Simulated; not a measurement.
# GdInCu4 (F-43m): the equilibrium volume, part 2 of 2

At what volume is GdInCu4 (F-43m) free of pressure?

DFT PBE, scalar-relativistic, plane waves, PAW. The steps go on from the part before.

**3. Full relaxation**

input.yaml

```yaml
crystal:
  lattice:
    - [0.0, 3.61469484, 3.61469484]
    - [3.61469484, 0.0, 3.61469484]
    - [3.61469484, 3.61469484, 0.0]
  atoms:
    - { symbol: Cu, position: [0.62451738, 0.12644786, 0.62451738] }
    - { symbol: Cu, position: [0.62451738, 0.62451738, 0.12644786] }
    - { symbol: Cu, position: [0.62451738, 0.62451738, 0.62451738] }
    - { symbol: Cu, position: [0.12644786, 0.62451738, 0.62451738] }
    - { symbol: Gd, position: [0.0, 0.0, 0.0], spin: 7.64 }
    - { symbol: In, position: [0.25, 0.25, 0.25] }
basis:
  ecutwfc: 420
kpoints:
  mp_grid: { grid: [8, 8, 8] }
hamiltonian:
  xc: pbe
scf:
  occupations: { method: gaussian, width: 0.05 }
  lower_state_search: "off"
output:
  forces: true
  stress: true
  eigenvalues: true
  populations: true
  hubbard: { sites: [{ species: Gd, l: f }] }
magnetization:
  spin_polarized: true
relax:
  adjacent_minimum: "off"
  f_tol: 0.005
  max_steps: 80
  cell: { stress_tol: 0.05 }
```

Command:

```sh
$ dft run input.yaml --threads 8 --pin off --max-ram 14336MiB --backend cpu --events-out ev --progress --plain --runs-dir out
```

The program printed:

```text
Warning: RAYON_NUM_THREADS=8 ignored (pool sized by the plan → 8); use --threads N
Gd: projections on atomic orbitals take those of the free atom [Kr 4d10] 4f7 5s2 5p6 5d1 6s2, of charge +0.00 (hamiltonian.pseudopotentials.projection_atoms); the dataset's partial waves leave at most 2.5e-4 of an orbital's norm unspanned inside its sphere
Engine: dft, aarch64-unknown-linux-gnu
Pseudopotentials: kind: paw
Pseudopotential: Cu, paw, valence charge 19, recommended cutoff 420 eV (normal), Cu.paw
Pseudopotential: Gd, paw, valence charge 18, recommended cutoff 420 eV (normal), Gd.paw
Pseudopotential: In, paw, valence charge 13, recommended cutoff 420 eV (normal), In.paw
Functional definition: PBE
  parameter kappa = 0.804
  parameter beta = 0.06672455060314922
  exchange = pbe_x(kappa = kappa, mu = beta*pi^2/3)
  correlation = pbe_c(beta = beta)
Crystal: 6 atoms, lattice volume = 94.459 Å³
Basis set: ecut = 420 eV, 1837 PW (Γ), exchange–correlation on 72×72×72 points (8 copies of the dense FFT grid, shifted against one another)
Bands: 69, of which v1, the nominal top of the filled ones, is band 54 counted from 1 (53 counted from 0)
Symmetry: 24 space group operations
Space group: F-43m (ITA 216), of the structure as read, at distance tolerance 4.6e-5 Å
Magnetic group: BNS 216.74 (UNI 1576), of the structure as read, at distance tolerance 4.6e-5 Å
k-points: 29 of 512 (time reversal used)
Non-local potential: Cu, projectors of the file, l = 0: 3, l = 1: 2, l = 2: 3, l = 3: 1
Non-local potential: Gd, projectors of the file, l = 0: 3, l = 1: 2, l = 2: 2, l = 3: 3
Non-local potential: In, projectors of the file, l = 0: 2, l = 1: 2, l = 2: 2, l = 3: 2
PAW form: soft (Blöchl's): semilocal exchange-correlation on the pseudo side does not see the compensation charge
PAW one-centre angular grid: Cu, 590 points (default); XC on 64 Gauss nodes
PAW one-centre angular grid: Gd, 590 points (default); XC on 64 Gauss nodes
PAW one-centre angular grid: In, 590 points (default); XC on 64 Gauss nodes
Initial density: superposition of atomic densities (chi_scale 0.1, normalization cell, long waves kept (reshape's long-wave potential 0.00 eV rms))
Starting moments: Σ|m| = 7.64 μB on 1 of 6 sites
Initial wavefunctions: pseudopotential atomic-orbital guess
Functional: x = pbe(κ = 0.804, μ = 0.2195149727645171), c = pbe(β = 0.06672455060314922)
SCF iter   1: F=—  HF=-41466.869426 eV  |F-HF|=—  |Δ(HF+E_count)|=         —  Δρ=6.17e-1 (↑4.14e-1 ↓6.17e-1)  dr2=1.00e3  dr2_m=3.01e1  M=0.767 μB ∫|m|=1.662 μB  β_m=0.02  ethr=3.10e-3  ⟨swp⟩=5.6  Hψ=12956  notcnv=0  defer=4
Mixer restart at iter 1: flushing history
preconditioner: auto → Kerker (q_TF=auto, 2.786 Å⁻¹)  [metal: Δε(μ)=0.006 eV  Ē_g=9.631 eV  σ=0.050 eV  W_gap=0.06  n_scr=26 (ndim 8)  ℏωp=32.6 eV  f_vac=0.000  D(μ)=20.73/eV (n_scr^D=410)]
spin=Collinear: Kerker preconditioning applied to the charge; magnetization (m = ρ↑ − ρ↓) channel mixes plain (no charge-response kernel on spin).
SCF iter   2: F=—  HF=-41446.711285 eV  |F-HF|=—  |Δ(HF+E_count)|=    2.02e1  Δρ=5.49e-1 (↑3.54e-1 ↓5.49e-1)  dr2=7.79e2  dr2_m=2.57e1  M=0.868 μB ∫|m|=1.650 μB  β_m=0.03  ethr=3.10e-3  ⟨swp⟩=2.1  Hψ=6514  notcnv=0  defer=376
Mixer restart at iter 2: flushing history
SCF iter   3: F=—  HF=-41436.912935 eV  |F-HF|=—  |Δ(HF+E_count)|=    9.80e0  Δρ=2.00e-1 (↑1.78e-1 ↓2.00e-1)  dr2=5.52e1  dr2_m=1.55e1  M=7.239 μB ∫|m|=7.647 μB  β_m=0.16  ethr=3.10e-3  ⟨swp⟩=2.9  Hψ=6839  notcnv=0  defer=379
Mixer restart at iter 3: flushing history
SCF iter   4: F=—  HF=-41434.892775 eV  |F-HF|=—  |Δ(HF+E_count)|=    2.02e0  Δρ=1.70e-1 (↑1.44e-1 ↓1.70e-1)  dr2=3.46e1  dr2_m=1.19e1  M=7.195 μB ∫|m|=7.604 μB  β_m=0.20  ethr=3.10e-3  ⟨swp⟩=2.1  Hψ=5150  notcnv=0  defer=371
Mixer restart at iter 4: flushing history
SCF iter   5: F=—  HF=-41433.237142 eV  |F-HF|=—  |Δ(HF+E_count)|=    1.66e0  Δρ=1.38e-1 (↑1.11e-1 ↓1.38e-1)  dr2=2.10e1  dr2_m=8.08e0  M=7.130 μB ∫|m|=7.505 μB  β_m=0.31  ethr=3.10e-3  ⟨swp⟩=2.3  Hψ=5222  notcnv=0  defer=371
Mixer restart at iter 5: flushing history
SCF iter   6: F=—  HF=-41431.693931 eV  |F-HF|=—  |Δ(HF+E_count)|=    1.54e0  Δρ=1.01e-1 (↑7.63e-2 ↓1.01e-1)  dr2=1.12e1  dr2_m=4.27e0  M=7.106 μB ∫|m|=7.360 μB  β_m=0.51  ethr=3.10e-3  ⟨swp⟩=2.0  Hψ=6212  notcnv=0  defer=376
Mixer restart at iter 6: flushing history
SCF iter   7: F=—  HF=-41430.351414 eV  |F-HF|=—  |Δ(HF+E_count)|=    1.34e0  Δρ=5.76e-2 (↑4.03e-2 ↓5.76e-2)  dr2=4.84e0  dr2_m=1.16e0  M=7.041 μB ∫|m|=7.178 μB  β_m=1.00  ethr=3.10e-3  ⟨swp⟩=2.1  Hψ=5944  notcnv=0  defer=376
SCF iter   8: F=—  HF=-41429.703544 eV  |F-HF|=—  |Δ(HF+E_count)|=   6.48e-1  Δρ=2.07e-2 (↑1.66e-2 ↓2.07e-2)  dr2=1.49e0  dr2_m=2.11e-2  M=7.006 μB ∫|m|=7.072 μB  β_m=0.30  ethr=3.10e-3  ⟨swp⟩=2.3  Hψ=6039  notcnv=0  defer=382
Mixer restart at iter 8: flushing history
spin-set hold released at iteration 8 (site moments contracting): the magnetisation degrees of freedom join the quasi-Newton model from the next iteration; the mixer history was flushed
SCF iter   9: F=—  HF=-41430.968088 eV  |F-HF|=—  |Δ(HF+E_count)|=    1.26e0  Δρ=1.59e-2 (↑8.68e-3 ↓1.59e-2)  dr2=3.22e-1  dr2_m=3.89e-2  M=7.011 μB ∫|m|=7.128 μB  β_m=0.65  ethr=1.39e-3  ⟨swp⟩=2.0  Hψ=5262  notcnv=0  defer=382
SCF iter  10: F=—  HF=-41433.718613 eV  |F-HF|=—  |Δ(HF+E_count)|=    2.75e0  Δρ=9.65e-2 (↑5.06e-2 ↓9.65e-2)  dr2=1.57e1  dr2_m=1.18e0  M=6.412 μB ∫|m|=6.421 μB  β_m=0.44  ethr=3.01e-4  ⟨swp⟩=3.3  Hψ=10286  notcnv=0  defer=385  recentre
SCF iter  11: F=—  HF=-41432.426854 eV  |F-HF|=—  |Δ(HF+E_count)|=    1.29e0  Δρ=1.48e-2 (↑6.69e-3 ↓1.48e-2)  dr2=3.54e-1  dr2_m=2.28e-2  M=7.011 μB ∫|m|=7.169 μB  β_m=0.41  ethr=3.01e-4  ⟨swp⟩=3.5  Hψ=9221  notcnv=0  defer=389
SCF iter  12: F=—  HF=-41432.400481 eV  |F-HF|=—  |Δ(HF+E_count)|=   2.64e-2  Δρ=1.27e-2 (↑7.61e-3 ↓1.27e-2)  dr2=2.77e-1  dr2_m=1.69e-2  M=7.011 μB ∫|m|=7.151 μB  β_m=0.66  ethr=3.01e-4  ⟨swp⟩=2.6  Hψ=6099  notcnv=0  defer=378
SCF iter  13: F=—  HF=-41432.364385 eV  |F-HF|=—  |Δ(HF+E_count)|=   3.61e-2  Δρ=3.83e-3 (↑1.68e-3 ↓3.83e-3)  dr2=3.29e-2  dr2_m=2.12e-3  M=7.010 μB ∫|m|=7.124 μB  β_m=0.63  ethr=2.59e-4  ⟨swp⟩=2.0  Hψ=4983  notcnv=0  defer=378
SCF iter  14: F=—  HF=-41432.364404 eV  |F-HF|=—  |Δ(HF+E_count)|=   1.83e-5  Δρ=3.09e-3 (↑5.65e-4 ↓3.09e-3)  dr2=1.42e-2  dr2_m=1.80e-3  M=7.010 μB ∫|m|=7.120 μB  β_m=0.61  ethr=3.08e-5  ⟨swp⟩=1.5  Hψ=4675  notcnv=0  defer=378
SCF iter  15: F=—  HF=-41432.361698 eV  |F-HF|=—  |Δ(HF+E_count)|=   2.71e-3  Δρ=3.98e-4 (↑2.52e-4 ↓3.98e-4)  dr2=2.44e-4  dr2_m=1.55e-5  M=7.008 μB ∫|m|=7.101 μB  β_m=0.69  ethr=1.33e-5  ⟨swp⟩=2.0  Hψ=6242  notcnv=0  defer=378
SCF iter  16: F=—  HF=-41432.361736 eV  |F-HF|=—  |Δ(HF+E_count)|=   3.79e-5  Δρ=2.77e-4 (↑1.07e-4 ↓2.77e-4)  dr2=1.19e-4  dr2_m=1.56e-5  M=7.009 μB ∫|m|=7.105 μB  β_m=0.81  ethr=2.28e-7  ⟨swp⟩=2.0  Hψ=7001  notcnv=0  defer=378
SCF iter  17: F=—  HF=-41432.361731 eV  |F-HF|=—  |Δ(HF+E_count)|=   5.03e-6  Δρ=7.97e-5 (↑5.41e-5 ↓7.97e-5)  dr2=6.10e-6  dr2_m=1.34e-6  M=7.008 μB ∫|m|=7.103 μB  β_m=0.90  ethr=1.11e-7  ⟨swp⟩=2.0  Hψ=5901  notcnv=0  defer=378
SCF iter  18: F=—  HF=-41432.361732 eV  |F-HF|=—  |Δ(HF+E_count)|=   1.34e-6  Δρ=3.61e-5 (↑1.90e-5 ↓3.61e-5)  dr2=1.49e-6  dr2_m=2.09e-7  M=7.008 μB ∫|m|=7.103 μB  β_m=0.94  ethr=5.71e-9  ⟨swp⟩=1.7  Hψ=4458  notcnv=0  defer=378
SCF iter  19: F=—  HF=-41432.361732 eV  |F-HF|=—  |Δ(HF+E_count)|=   1.52e-7  Δρ=1.51e-5 (↑1.33e-5 ↓1.51e-5)  dr2=5.98e-7  dr2_m=9.82e-10  M=7.008 μB ∫|m|=7.103 μB  β_m=0.72  ethr=1.39e-9  ⟨swp⟩=2.1  Hψ=6188  notcnv=0  defer=378
SCF iter  20: F=-41432.361732 eV  HF=-41432.361732 eV  |F-HF|=2.02e-8  |Δ(HF+E_count)|=   1.52e-7  Δρ=2.73e-6 (↑2.42e-6 ↓2.73e-6)  dr2=2.04e-8  dr2_m=6.17e-10  M=7.008 μB ∫|m|=7.103 μB  ethr=9.35e-11  ⟨swp⟩=10.3  Hψ=19062  notcnv=0
SCF 1 converged in 20 iterations: F = -41432.361732 eV  dr2 = 2.04e-8
relax step   1: F+E_penalty+E_count = -41432.36173190 eV  Δ(F+E_penalty+E_count) = +0.000e0 eV  max|allowed force component| = 4.260e-3 eV/Å  Δτ_max = 0.0000 Å  P = +2.491 GPa  Ω = 94.459 Å³  (20 SCF iters, dr2 threshold 1.00e-7 eV, accepted)
[... 17 lines left out ...]
relax step   2: F+E_penalty+E_count = -41432.37786632 eV  Δ(F+E_penalty+E_count) = -1.613e-2 eV  max|allowed force component| = 4.398e-3 eV/Å  Δτ_max = 0.0007 Å  P = -0.054 GPa  Ω = 96.781 Å³  energy of the carried Pulay correction = -1.086e-3 eV  (8 SCF iters, dr2 threshold 6.00e-7 eV, accepted)
[... 12 lines left out ...]
relax step   3: F+E_penalty+E_count = -41432.37790431 eV  Δ(F+E_penalty+E_count) = -3.799e-5 eV  max|allowed force component| = 2.679e-3 eV/Å  Δτ_max = 0.0002 Å  P = -0.002 GPa  Ω = 96.729 Å³  energy of the carried Pulay correction = -1.062e-3 eV  (7 SCF iters, dr2 threshold 7.40e-9 eV, accepted)
[... 14 lines left out ...]
relax step   4: F+E_penalty+E_count = -41432.37886845 eV  Δ(F+E_penalty+E_count) = -9.641e-4 eV  max|allowed force component| = 2.669e-3 eV/Å  Δτ_max = 0.0000 Å  P = -0.010 GPa  Ω = 96.729 Å³  stress off target by 9.97e-3 GPa  SCF on the basis re-selected at this cell (its energy is not comparable with the rows above)  (9 SCF iters)
basis re-selected at this cell: Δ(F+E_penalty+E_count) = -9.641e-4 eV, ΔP = -0.008 GPa vs the last step (what re-selecting the basis moved, of the pressure what is left beyond the Pulay correction that the steps carried, after the strain that the cell walked since its last selection, with what the two solves' SCF thresholds leave and, on support functions, any second-order correction that the steps lacked; it is no measure of the basis error at this ecutwfc). This SCF's stress stands 9.97e-3 GPa from its target on what of the cell is left free (relax.cell.stress_tol is 5.00e-2 GPa) and its largest allowed force component is 2.67e-3 eV/Å (relax.f_tol is 5.00e-3 eV/Å): within both
SCF converged after 9 iterations
Magnetization: 7.0080 μB (57.0040 up, 49.9960 down)
Absolute magnetization: 7.1140 μB (∫|ρ↑−ρ↓|, with the PAW one-centre terms)
Spin contamination: 0.0191 ħ² per cell (⟨S²⟩ above its minimum at these occupations)
Per-site moments (μB) at R_I (Å): [(-0.003005513469033064, 1.0582528885698015), (-0.003005513469033237, 1.0582528885698015), (-0.0030055134690330876, 1.0582528885698015), (-0.0030055134690326595, 1.0582528885698015), (6.936773638954557, 1.246627485686481), (-0.011248646874261746, 1.245675309582128)]
Free energy (F): -41432.378868 eV
Harris-Foulkes:  -41432.378868 eV  (|F-HF|=7.28e-12)
Internal energy: -41432.378621 eV  (E = F + TS)
E sigma→0 (E₀):  -41432.378745 eV
Entropy (-TS):   -0.000247 eV (-0.041 meV/atom)
Fermi energy:    15.454543 eV
--- Per-component energies (eV) ---
  E_band       = -1482.066558
  E_kinetic    = 1847.420106
  E_local      = -21303.820008  (includes V_loc(G=0)·N_el)
  E_nonlocal   = 2213.690265
  E_hartree    = 9395.846702
  E_xc         = -807.785666
  E_vxc        = -815.915534  (∫ρ·V_xc dr)
  E_paw        = -17255.984628  (= ΣΔE_a)
  E_vpaw       = -2215.136106  (= ΣTr[D̂ρ^β])
  E_aug_tail   = 0.001023  (compensation charges beyond the density's cutoff)
  E_ewald      = -15521.746416
  E_smearing   = -0.000247  (= −TS)
  E_closure    = -0.000000  (closes the sum)
  Σ components = -41432.378868   (vs F -41432.378868, Δ=0.00e0)
--- Forces (eV/Å), atoms counted from 1 ---
  atom   1  Cu    -0.00266868     0.00266868    -0.00266868
  atom   2  Cu    -0.00266868    -0.00266868     0.00266868
  atom   3  Cu     0.00266868     0.00266868     0.00266868
  atom   4  Cu     0.00266868    -0.00266868    -0.00266868
  atom   5  Gd    -0.00000000     0.00000000    -0.00000000
  atom   6  In    -0.00000000    -0.00000000    -0.00000000
  max |Σ_I F_I| component: 6.11e-17 eV/Å
--- Stress (GPa, compression-positive) ---
       -0.009970      -0.000000       0.000000
        0.000000      -0.009970       0.000000
        0.000000       0.000000      -0.009970
  P = ⅓ Tr σ = -0.0100 GPa (-0.100 kbar)
--- Band table (eV; the first three rows and the last of 58) ---
  k-point 0 ↑: bands = ["-97.3378", "-97.3297", "-97.3297", "-97.3297", "-54.7326", "-54.7326", "-54.7326", "-54.7304", "-54.7304", "-54.7168", "-54.7029", "-54.7029", "-54.7029", "-54.6405", "-54.6405", "-54.6405", "-29.5372", "-7.0389", "-7.0389", "-7.0389", "1.0246", "1.0246", "1.0246", "1.0304", "1.0304", "6.4861", "10.5017", "10.8804", "10.8804", "10.8804", "11.0086", "11.0086", "11.0086", "11.0264", "11.3121", "11.3121", "11.3121", "11.5649", "11.5649", "11.5649", "11.8210", "11.8210", "12.9099", "12.9099", "12.9099", "12.9529", "12.9529", "12.9864", "12.9864", "12.9864", "13.6606", "13.6606", "13.6606", "14.0840", "14.0840", "14.0840", "14.7449", "15.5032", "15.5032", "16.5138", "18.0746", "18.0746", "18.0746", "21.0633", "21.0633", "21.0633", "22.6709", "22.6709", "22.6709"]
[... 3 lines left out ...]
--- Relaxed structure (3 steps of the walk, 3 accepted, 1 SCFs on fresh bases) ---
  F+E_penalty+E_count = -41432.37886845 eV   max|allowed force component| = 2.669e-3 eV/Å   (the final SCF, on the basis selected at the relaxed cell)
  cell:  # Å, volume = 96.7294 Å³
    - [1.655995910691067e-34, 3.6434221186209816, 3.6434221186209816]
    - [3.6434221186209816, 8.853208907156087e-34, 3.6434221186209816]
    - [3.6434221186209816, 3.6434221186209816, 6.114446439474708e-34]
  atoms:
    - { symbol: Cu, position: [0.6244746833084971, 0.12657595007450861, 0.6244746833084971] }
    - { symbol: Cu, position: [0.6244746833084971, 0.6244746833084971, 0.12657595007450861] }
    - { symbol: Cu, position: [0.6244746833084971, 0.6244746833084971, 0.6244746833084971] }
    - { symbol: Cu, position: [0.12657595007450861, 0.6244746833084971, 0.6244746833084971] }
    - { symbol: Gd, position: [4.061727218740556e-21, 9.060776103348933e-21, -1.4684706098528327e-20] }
    - { symbol: In, position: [0.25, 0.25, 0.25] }
--- Löwdin populations: 6 sites ---
  site symbol       q [e]    m [muB]
     0     Cu     18.5743    -0.0058
     1     Cu     18.5743    -0.0058
     2     Cu     18.5743    -0.0058
     3     Cu     18.5743    -0.0058
     4     Gd     18.1425     7.0711
     5     In     13.9931    -0.0336
  spilling = 0.005301 (of n_electrons = 107.000000)
--- Occupation matrices: 1 shell (Löwdin-built; ε = 2.00e-2, provisional) ---
  Gd4 f_4F: site group Td (-43m)
  Gd4 f_4F up     Tr n = 6.9945  λ = 0.999 0.999 0.999 0.999 0.999 0.999 0.999  [7× z3 0.14 (T1 0.43) T1(0.43)]
  Gd4 f_4F dn     Tr n = 0.1543  λ = 0.017 0.021 0.021 0.021 0.025 0.025 0.025  [7× z3 0.14 (T1 0.43) T1(0.43)]
  Tr n, λ and their labels are of the run-group-symmetrised matrices; stabiliser: 24 of 48 elements of G0×{1,Θ} (closed), max defect 5.8e-15 at τ = 4.2e-3
```

Wall time 35 s (8 threads of Arm Neoverse V1, shared host); peak memory 0.81 GiB.

How the relaxation went:

```
step  energy from step 1 (meV/atom)  largest force component (eV/Å)  pressure (GPa)  volume (Å³/atom)
   1                            0.0                           0.004            2.49            15.743
   2                           -2.7                           0.004           -0.05            16.130
   3                           -2.7                           0.003            0.00            16.122
   4                           -2.9                           0.003           -0.01            16.122
```

Step 1 is the start. Step 4 repeats the geometry before it on a plane-wave basis chosen anew for the final cell, which shifts the energy by -0.2 meV/atom.

This gives: volume 16.122 Å³/atom, pressure -0.01 GPa, metallic, spin moments in the atoms' spheres Gd 6.94 μB.

**4. The cell, before and after**

The cell before and after:

| cell as typed | before | after | change |
| --- | --- | --- | --- |
| a (Å) | 5.112 | 5.153 | +0.8 % |
| b (Å) | 5.112 | 5.153 | +0.8 % |
| c (Å) | 5.112 | 5.153 | +0.8 % |
| volume (Å³/atom) | 15.743 | 16.122 | +2.4 % |
| shortest distance (Å) | 2.546 | 2.565 | +0.8 % |
| space group | F-43m | F-43m | same |

**5. Outcome**

What follows sums up all 2 parts. Changes of volume or cell count from the first structure of part 1.

| quantity | value |
| --- | --- |
| volume | 16.122 Å³/atom |
| pressure | -0.01 GPa |
| conventional cell | a = 7.287 Å, b = 7.287 Å, c = 7.287 Å, α = 90.00°, β = 90.00°, γ = 90.00° |
| gap on the mesh | none (metal) |
| spin moments in spheres | Gd 6.94 μB |

What this shows: Over the 2 runs shown the cell moved from 15.74 to 16.12 Å³/atom, a change of +2.4 %, where the pressure is zero within 0.01 GPa. No U acts on the 4f shell, so its levels can lie too near the Fermi level. Spin–orbit coupling is left out, though the cell holds Gd; it splits the 4f levels.
